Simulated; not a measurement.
IrRu:

```
Ir Ru
1.0
     2.72491    0.00000    0.00000
    -1.36246    2.35984    0.00000
     0.00000    0.00000    4.33070
Ir Ru
1 1
Direct
  0.00000 0.00000 0.50000
  0.66667 0.33333 0.00000
```

The cell comes from a database or a generator and needn't be the stable form of this composition.

- Program: an electronic-structure code
- Task: single point
- Functional: PBE
- Potentials or basis: built-in PAW
- Cutoff: 420 eV (not typed: the program's choice for these potentials)
- k mesh: 11 × 11 × 6
- Occupations: fermi-dirac, width 0.05 eV
- Spin: no spin polarisation

On this cell: pressure 5.1 GPa; largest force under 0.003 eV/Å; band gap on the k mesh none (metal or under the smearing width).

The same run follows on a disturbed copy (atoms moved at random, drawn with an rms of 0.05 Å):

```
Ir Ru
1.0
     2.72491    0.00000    0.00000
    -1.36246    2.35984    0.00000
     0.00000    0.00000    4.33070
Ir Ru
1 1
Direct
  0.00214 0.99904 0.49284
  0.64630 0.31416 0.99428
```

**Question.** What does the disturbed cell give?

**Answer.** The energy (extrapolated to zero smearing) moves by +5.8 meV/atom; pressure 5.3 GPa; largest force 0.409 eV/Å; band gap on the k mesh none (metal or under the smearing width).

Forces on the atoms (eV/Å):
```
Ir  -0.253 -0.312  0.077
Ru   0.253  0.312 -0.077
```

Stress tensor (GPa, compression positive):
```
 6.10  0.49 -0.05
 0.49  5.05 -0.06
-0.05 -0.06  4.69
```

Of two timed runs behind this (PBE single point; inputs of 2 atoms), the shorter took 1.7 s of wall time and the longer 8.8 s, on one thread of Intel Xeon at 2.3 GHz. Launch command: `dft run input.yaml --threads 1 --pin off --max-ram 3584MiB --backend cpu --events-out ev --progress --plain --runs-dir out`. The hosts were shared, and the program was a development build.
